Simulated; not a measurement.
# In: stress in a strained cell

Aim: deform In (zz strain of -1 %) and compute stress, forces and field gradients with LAPW, PAW and all-electron datasets made for the crystal.

Method: DFT PBEsol, scalar-relativistic.

## (1) The system as given

Symmetry: R-3m, No. 166, trigonal system. The conventional cell has a = 3.339 Å, b = 3.339 Å, c = 24.622 Å, α = 90.00°, β = 90.00°, γ = 120.00°. In (site symmetry -3m) is surrounded by 12 In at 3.34 to 3.35 Å. In (site symmetry 3m) is surrounded by 12 In at 3.34 to 3.35 Å.

As a file:

```
CELL_PARAMETERS angstrom
1.66964 0.96397 8.20746
-1.66964 0.96397 8.20746
0.00000 -1.92793 8.20746
ATOMIC_POSITIONS crystal
In 0.00000 0.00000 0.00000
In 0.77801 0.77801 0.77801
In 0.22199 0.22199 0.22199
```

Atoms are numbered in the order of the input: In1, In2, In3.

## (2) After the deformation

Space group R-3m before, R-3m after.

## (3) Full-potential LAPW

input.yaml reads:

```yaml
crystal:
  lattice:
    - [1.6696368166, 0.9639652655, 8.1253886175]
    - [-1.6696368166, 0.9639652655, 8.1253886175]
    - [0.0, -1.927930531, 8.1253886175]
  atoms:
    - { symbol: In, position: [0.0, 0.0, 0.0] }
    - { symbol: In, position: [0.77801224, 0.77801224, 0.77801224] }
    - { symbol: In, position: [0.22198776, 0.22198776, 0.22198776] }
kpoints:
  mp_grid: { grid: [14, 14, 14] }
  band_path:
    path:
      - [0.0, 0.0, 0.0]
      - [0.5, 0.5, 0.5]
      - [0.8239503007, 0.1760496993, 0.5]
      - [0.5, -0.1760496993, 0.1760496993]
      - [0.5, 0.0, 0.0]
      - [0.0, 0.0, 0.0]
      - [0.3380248497, -0.3380248497, 0.0]
      - [0.6619751503, 0.0, 0.3380248497]
      - [0.5, 0.0, 0.5]
    npoints: 5
scf:
  occupations: { method: fermi_dirac, width: 0.05 }
hamiltonian:
  xc: pbesol
  pseudopotentials: { kind: all_electron, lapw: { basis_error: 0.0005 } }
output:
  forces: true
  stress: true
  eigenvalues: true
```

Started as:

```
dft run input.yaml --threads 1 --pin off --max-ram 6144MiB --backend cpu --events-out ev --progress --plain --runs-dir out
```

The log of the run:

```text
LAPW: plane waves up to 6.954 Å⁻¹, error target 5.0e-4 eV per atom; small_component_spin mean_spin; In in spheres of 1.658 Å, 21 of its electrons in bands, Dirac shells []
Engine: dft
Pseudopotentials: kind: all_electron
Pseudopotential: In, LAPW, valence charge 21, Koelling and Harmon's equation, gaussian nucleus
Functional definition: PBEsol
  exchange = pbesol_x
  correlation = pbesol_c
Crystal: 3 atoms, lattice volume = 78.466 Å³
Basis set: ecut = 184.25321543441441 eV, 455 PW (Γ), FFT grids on a1−a3, a2−a3, a3, exchange–correlation at level 2
Bands: 38, of which v1, the nominal top of the filled ones, is band 32 counted from 1 (31 counted from 0)
Symmetry: 12 space group operations
Space group: R-3m (ITA 166), of the structure as read, at distance tolerance 4.3e-5 Å
k-points: 288 of 2744
Non-local potential: In, projectors of the file, none
Initial density: superposition of atomic densities (chi_scale 0.1, normalization cell)
Initial wavefunctions: plane waves of lowest kinetic energy (no species holds an atomic orbital)
Functional: x = pbesol(κ = 0.804, μ = 0.12345679012345678), c = pbesol(β = 0.046)
iter 1 solved again at ethr=2.75e-5 eV; its pass at ethr=1.00e-1 eV (dr2=1.73e-2 eV) is discarded
SCF iter   1: F=—  HF=-479920.759870 eV  |F-HF|=—  |Δ(HF+E_count)|=         —  Δρ=5.61e-3  dr2=1.75e-2  ethr=2.75e-5  ⟨swp⟩=3.4  Hψ=76894  notcnv=0
preconditioner: auto → Kerker (q_TF=auto, 2.630 Å⁻¹)  [metal: Δε(μ)=0.011 eV  Ē_g=15.711 eV  σ=0.050 eV  W_gap=0.06  n_scr=30 (ndim 8)  ℏωp=26.2 eV  f_vac=0.000  D(μ)=1.51/eV (n_scr^D=4)]
SCF iter   2: F=—  HF=-479920.667849 eV  |F-HF|=—  |Δ(HF+E_count)|=   9.20e-2  Δρ=3.04e-3  dr2=6.59e-3  ethr=2.75e-5  ⟨swp⟩=2.0  Hψ=33813  notcnv=0
SCF iter   3: F=—  HF=-479920.660525 eV  |F-HF|=—  |Δ(HF+E_count)|=   7.32e-3  Δρ=2.03e-3  dr2=3.44e-3  ethr=1.05e-5  ⟨swp⟩=2.0  Hψ=33640  notcnv=0
SCF iter   4: F=—  HF=-479920.659333 eV  |F-HF|=—  |Δ(HF+E_count)|=   1.19e-3  Δρ=8.70e-4  dr2=8.39e-4  ethr=5.46e-6  ⟨swp⟩=2.0  Hψ=33640  notcnv=0
iter 5 solved again at ethr=9.97e-8 eV; its pass at ethr=1.33e-6 eV (dr2=6.28e-5 eV) is discarded
SCF iter   5: F=—  HF=-479920.659456 eV  |F-HF|=—  |Δ(HF+E_count)|=   1.23e-4  Δρ=2.21e-4  dr2=6.28e-5  ethr=9.97e-8  ⟨swp⟩=2.0  Hψ=56048  notcnv=0
SCF iter   6: F=—  HF=-479920.659459 eV  |F-HF|=—  |Δ(HF+E_count)|=   2.44e-6  Δρ=5.03e-5  dr2=2.92e-6  ethr=9.96e-8  ⟨swp⟩=2.0  Hψ=33640  notcnv=0
SCF iter   7: F=—  HF=-479920.659459 eV  |F-HF|=—  |Δ(HF+E_count)|=   1.86e-8  Δρ=1.41e-5  dr2=2.17e-7  ethr=4.63e-9  ⟨swp⟩=2.0  Hψ=33640  notcnv=0
SCF iter   8: F=—  HF=-479920.659459 eV  |F-HF|=—  |Δ(HF+E_count)|=   3.78e-9  Δρ=7.12e-6  dr2=2.20e-7  ethr=3.45e-10  ⟨swp⟩=2.0  Hψ=33640  notcnv=0
SCF iter   9: F=-479920.659459 eV  HF=-479920.659459 eV  |F-HF|=4.62e-8  |Δ(HF+E_count)|=   9.06e-8  Δρ=3.40e-6  dr2=4.42e-8  ethr=3.45e-10  ⟨swp⟩=2.0  Hψ=33640  notcnv=0
SCF 1 converged in 9 iterations: F = -479920.659459 eV  dr2 = 4.42e-8
NSCF: frozen V_eff on 41 k-points
SCF converged after 9 iterations
Free energy (F): -479920.659459 eV
Harris-Foulkes:  -479920.659459 eV  (|F-HF|=4.62e-8)
Internal energy: -479920.647004 eV  (E = F + TS)
E sigma→0 (E₀):  -479920.653231 eV
Entropy (-TS):   -0.012455 eV (-4.152 meV/atom)
Fermi energy:    13.389538 eV
--- Per-component energies (eV) ---
  E_band       = -1644.155945
  E_kinetic    = 503692.667589
  E_xc         = -12838.166360
  E_electrostatic = -970775.148233  (all electrons and nuclei)
  E_smearing   = -0.012455  (= −TS)
  E_closure    = 0.000000  (closes the sum)
  E_atoms      = -479911.786467  (free atoms, spherical and without spin; not in F)
  Σ components = -479920.659459   (vs F -479920.659459, Δ=0.00e0)
  Basis errors (estimates in eV, not in F): energy 1.0e-4 per atom: plane waves 1.0e-4 (5.0e-5 summed), levels above the bands 1.1e-48, relativity 6.6e-9, radial functions 2.0e-6, core shells 5.6e-10; eigenvalues (radial functions only) 8.2e-7; not estimated: angular momenta, meshes, grids; target (lapw.basis_error) 5.0e-4; muffin-tin radii In 1.658 Å
--- Forces (eV/Å), atoms counted from 1 ---
  atom   1  In     0.00000000     0.00000000    -0.00000000
  atom   2  In     0.00000000    -0.00000000    -0.01698179
  atom   3  In     0.00000000     0.00000000     0.01698179
  max |Σ_I F_I| component: 3.47e-18 eV/Å
--- Stress (GPa, compression-positive) ---
       -0.910929       0.000000       0.000000
        0.000000      -0.910929      -0.000000
        0.000000      -0.000000      -0.586315
  P = ⅓ Tr σ = -0.8027 GPa (-8.027 kbar)
--- Band table (eV; the first three rows and the last of 288) ---
  k-point 0: bands = ["-101.8710", "-101.8673", "-101.8671", "-60.3934", "-60.3891", "-60.3891", "-60.3884", "-60.3865", "-60.3865", "-60.3857", "-60.3857", "-60.3835", "-1.2161", "-1.2145", "-1.1674", "-1.1674", "-1.1663", "-1.1429", "-1.1429", "-1.1307", "-1.1307", "-1.0363", "-1.0363", "-0.8991", "-0.8991", "-0.8876", "-0.8876", "3.8133", "6.3157", "6.3412", "13.9897", "14.0105", "22.0625", "22.0625", "22.1487", "22.1487", "23.6031", "23.6031"]
  k-point 1: bands = ["-101.8710", "-101.8673", "-101.8671", "-60.3933", "-60.3894", "-60.3891", "-60.3882", "-60.3868", "-60.3866", "-60.3860", "-60.3858", "-60.3835", "-1.2129", "-1.2114", "-1.1707", "-1.1679", "-1.1551", "-1.1342", "-1.1289", "-1.1281", "-1.1189", "-1.0419", "-1.0396", "-0.9128", "-0.8982", "-0.8929", "-0.8872", "3.9135", "6.3088", "6.5519", "13.8593", "14.3280", "20.6381", "21.2682", "21.4162", "21.8339", "22.9195", "23.6033"]
  k-point 2: bands = ["-101.8709", "-101.8673", "-101.8671", "-60.3933", "-60.3903", "-60.3894", "-60.3881", "-60.3874", "-60.3868", "-60.3867", "-60.3860", "-60.3837", "-1.2278", "-1.2122", "-1.1709", "-1.1551", "-1.1263", "-1.1257", "-1.1126", "-1.0920", "-1.0863", "-1.0516", "-1.0393", "-0.9387", "-0.9113", "-0.8963", "-0.8856", "4.2162", "6.4943", "6.9771", "13.9081", "14.8295", "18.4613", "19.3873", "20.4834", "20.9863", "21.6987", "22.6581"]
  k-point 287: bands = ["-101.8710", "-101.8673", "-101.8671", "-60.3939", "-60.3891", "-60.3891", "-60.3871", "-60.3864", "-60.3864", "-60.3858", "-60.3858", "-60.3843", "-1.2409", "-1.1802", "-1.1740", "-1.1674", "-1.1674", "-1.1439", "-1.1439", "-1.1340", "-1.1340", "-0.9964", "-0.9964", "-0.9719", "-0.9719", "-0.8505", "-0.8505", "4.4205", "4.4438", "9.1144", "10.0082", "19.3847", "19.4326", "21.6354", "21.6354", "23.0412", "23.0412", "23.1971"]
```

It took 2.5 min on 1 thread of Arm Neoverse V2, shared host; peak memory 1.2 GiB.

In short: pressure -0.80 GPa; no gap; largest force 0.017 eV/Å.

## (4) PAW with frozen cores

input.yaml reads:

```yaml
crystal:
  lattice:
    - [1.6696368166, 0.9639652655, 8.1253886175]
    - [-1.6696368166, 0.9639652655, 8.1253886175]
    - [0.0, -1.927930531, 8.1253886175]
  atoms:
    - { symbol: In, position: [0.0, 0.0, 0.0] }
    - { symbol: In, position: [0.77801224, 0.77801224, 0.77801224] }
    - { symbol: In, position: [0.22198776, 0.22198776, 0.22198776] }
kpoints:
  mp_grid: { grid: [14, 14, 14] }
scf:
  occupations: { method: fermi_dirac, width: 0.05 }
hamiltonian:
  xc: pbesol
  pseudopotentials: { kind: paw }
output:
  forces: true
  stress: true
  eigenvalues: true
  efg: { contact_densities: true }
```

Started as:

```
dft run input.yaml --threads 1 --pin off --max-ram 6144MiB --backend cpu --events-out ev --progress --plain --runs-dir out
```

The log of the run:

```text
basis.fft_grid_basis auto: the FFT boxes are laid along the combinations [[1, 0, -1], [0, 1, -1], [0, 0, 1]] of the cell's own vectors, 3.339, 3.339 and 8.351 Å long. The dense box has 24×24×60 points. Along the cell's own vectors, as sized, it would have 60×60×60, 6.25 times as many. Of the 12 symmetry operations that the crystal satisfies within crystal.symmetry.tolerance (time reversal apart; of a slab, those that keep its plane) the dense box along the cell's own vectors carries 12, and the one as laid loses 8 of those. basis.fft_grid_basis: typed keeps the cell's own vectors: state it where this run's energies or levels are differenced outside the engine with another run's, or held beside a run that keeps those vectors.
In: output.efg is read without spin–orbit coupling, which moves field gradients at and beside such atoms by some per cent and up to a factor of two; PAW files take it under magnetization.noncollinear and magnetization.spin_orbit
[... 1 set-up line as earlier in the session ...]
Pseudopotentials: kind: paw
Pseudopotential: In, paw, valence charge 13, recommended cutoff 420 eV (normal)
[... 3 set-up lines as earlier in the session ...]
Crystal: 3 atoms, lattice volume = 78.466 Å³
Basis set: ecut = 420 eV, 1557 PW (Γ), FFT grids on a1−a3, a2−a3, a3, exchange–correlation on 48×48×120 points (8 copies of the dense FFT grid, shifted against one another)
Bands: 24, of which v1, the nominal top of the filled ones, is band 20 counted from 1 (19 counted from 0)
[... 2 set-up lines as earlier in the session ...]
k-points: 288 of 2744
Non-local potential: In, projectors of the file, l = 0: 2, l = 1: 2, l = 2: 2, l = 3: 2
PAW form: soft (Blöchl's): semilocal exchange-correlation on the pseudo side does not see the compensation charge
PAW frozen core: In, regenerated for the run's functional, and the local potential with it (the file was generated under x = pbe(κ = 0.804, μ = 0.2195149727645171), c = pbe(β = 0.06672455060314922))
PAW one-centre angular grid: In, 590 points (default); XC on 64 Gauss nodes
Initial density: superposition of atomic densities (neutral atoms: chi_scale 0, normalization atom), corrected by the library's trained network
Initial wavefunctions: pseudopotential atomic-orbital guess
[... 1 set-up line as earlier in the session ...]
SCF iter   1: F=—  HF=-16576.211382 eV  |F-HF|=—  |Δ(HF+E_count)|=         —  Δρ=2.94e-3  dr2=6.81e-3  ethr=1.77e-3  ⟨swp⟩=5.9  Hψ=30819  notcnv=0
preconditioner: auto → Kerker (q_TF=auto, 2.428 Å⁻¹)  [metal: Δε(μ)=0.016 eV  Ē_g=15.080 eV  σ=0.050 eV  W_gap=0.08  n_scr=24 (ndim 8)  ℏωp=26.2 eV  f_vac=0.000  D(μ)=1.50/eV (n_scr^D=4)]
SCF iter   2: F=—  HF=-16576.204559 eV  |F-HF|=—  |Δ(HF+E_count)|=   6.82e-3  Δρ=1.42e-3  dr2=1.91e-3  ethr=1.75e-5  ⟨swp⟩=2.5  Hψ=14817  notcnv=0  defer=31
SCF iter   3: F=—  HF=-16576.203799 eV  |F-HF|=—  |Δ(HF+E_count)|=   7.61e-4  Δρ=5.07e-4  dr2=1.20e-4  ethr=4.90e-6  ⟨swp⟩=2.0  Hψ=12395  notcnv=0  defer=31
SCF iter   4: F=—  HF=-16576.203809 eV  |F-HF|=—  |Δ(HF+E_count)|=   1.05e-5  Δρ=4.09e-4  dr2=1.06e-4  ethr=3.07e-7  ⟨swp⟩=2.0  Hψ=12440  notcnv=0  defer=31
SCF iter   5: F=—  HF=-16576.203766 eV  |F-HF|=—  |Δ(HF+E_count)|=   4.36e-5  Δρ=1.62e-4  dr2=1.67e-5  ethr=2.73e-7  ⟨swp⟩=3.0  Hψ=12555  notcnv=0  defer=31
SCF iter   6: F=—  HF=-16576.203758 eV  |F-HF|=—  |Δ(HF+E_count)|=   8.12e-6  Δρ=2.56e-5  dr2=4.22e-7  ethr=4.27e-8  ⟨swp⟩=2.0  Hψ=11493  notcnv=0  defer=31
SCF iter   7: F=-16576.203757 eV  HF=-16576.203757 eV  |F-HF|=2.99e-9  |Δ(HF+E_count)|=   2.24e-7  Δρ=2.29e-6  dr2=4.81e-9  ethr=2.56e-10  ⟨swp⟩=6.2  Hψ=32042  notcnv=0
SCF 1 converged in 7 iterations: F = -16576.203757 eV  dr2 = 4.81e-9
SCF converged after 7 iterations
Free energy (F): -16576.203757 eV
Harris-Foulkes:  -16576.203757 eV  (|F-HF|=2.99e-9)
Internal energy: -16576.191303 eV  (E = F + TS)
E sigma→0 (E₀):  -16576.197530 eV
Entropy (-TS):   -0.012455 eV (-4.152 meV/atom)
Fermi energy:    10.102544 eV
--- Per-component energies (eV) ---
  E_band       = -74.191571
  E_kinetic    = 724.719705
  E_local      = -3227.363269  (includes V_loc(G=0)·N_el)
  E_nonlocal   = 1102.080709
  E_hartree    = 1261.513764
  E_xc         = -642.395489
  E_vxc        = -301.525278  (∫ρ·V_xc dr)
  E_paw        = -12243.799894  (= ΣΔE_a)
  E_vpaw       = -895.134670  (= ΣTr[D̂ρ^β])
  E_aug_tail   = 0.000074  (compensation charges beyond the density's cutoff)
  E_ewald      = -3551.654611
  E_core_change = 0.707707  (= ΣΔE_core)
  E_smearing   = -0.012455  (= −TS)
  E_closure    = -0.000000  (closes the sum)
  Σ components = -16576.203757   (vs F -16576.203757, Δ=0.00e0)
--- Forces (eV/Å), atoms counted from 1 ---
  atom   1  In    -0.00000000    -0.00000000     0.00000000
  atom   2  In     0.00000000    -0.00000000    -0.01711807
  atom   3  In    -0.00000000     0.00000000     0.01711807
  max |Σ_I F_I| component: 4.63e-18 eV/Å
--- Stress (GPa, compression-positive) ---
       -0.915334       0.000000       0.000000
        0.000000      -0.915334      -0.000000
        0.000000      -0.000000      -0.590510
  P = ⅓ Tr σ = -0.8071 GPa (-8.071 kbar)
--- PAW observables at the nuclei: V_zz in 10²¹ V/m², potentials from the cell's mean, atoms counted from 1 ---
  atom   1  In V_zz =    +0.030136   η = 0.0000   by run symmetry: allowed
            electrostatic potential = -7940.142471 V   contact ρ = 1131428.433409 e/Å³
  atom   2  In V_zz =    -0.735191   η = 0.0000   by run symmetry: allowed
            electrostatic potential = -7940.144638 V   contact ρ = 1131426.847598 e/Å³
  atom   3  In V_zz =    -0.735191   η = 0.0000   by run symmetry: allowed
            electrostatic potential = -7940.144638 V   contact ρ = 1131426.847598 e/Å³
--- Band table (eV; the first three rows and the last of 288) ---
  k-point 0: bands = ["-4.5050", "-4.5033", "-4.4564", "-4.4564", "-4.4552", "-4.4319", "-4.4319", "-4.4197", "-4.4197", "-4.3253", "-4.3253", "-4.1880", "-4.1880", "-4.1766", "-4.1766", "0.5266", "3.0289", "3.0543", "10.7027", "10.7235", "18.7754", "18.7754", "18.8619", "18.8619"]
  k-point 1: bands = ["-4.5016", "-4.5003", "-4.4596", "-4.4568", "-4.4440", "-4.4232", "-4.4180", "-4.4171", "-4.4079", "-4.3308", "-4.3285", "-4.2017", "-4.1871", "-4.1819", "-4.1762", "0.6268", "3.0220", "3.2650", "10.5723", "11.0410", "17.3511", "17.9814", "18.1291", "18.5470"]
  k-point 2: bands = ["-4.5166", "-4.5011", "-4.4598", "-4.4440", "-4.4152", "-4.4146", "-4.4016", "-4.3811", "-4.3753", "-4.3405", "-4.3283", "-4.2276", "-4.2002", "-4.1852", "-4.1746", "0.9295", "3.2075", "3.6903", "10.6211", "11.5425", "15.1743", "16.1003", "17.1963", "17.6992"]
  k-point 287: bands = ["-4.5296", "-4.4691", "-4.4628", "-4.4564", "-4.4564", "-4.4328", "-4.4328", "-4.4230", "-4.4230", "-4.2853", "-4.2853", "-4.2609", "-4.2609", "-4.1395", "-4.1395", "1.1338", "1.1570", "5.8274", "6.7212", "16.0976", "16.1456", "18.3486", "18.3486", "19.7537"]
```

Run time: 25 s. Hardware: 1 thread of Arm Neoverse V2, shared host; peak memory 0.65 GiB.

In short: pressure -0.81 GPa; no gap; largest force 0.017 eV/Å; Vzz In1 0.03 (η = 0.00), In2 -0.74 (η = 0.00) (10²¹ V/m²).

(Continued in part 2 of 2.)
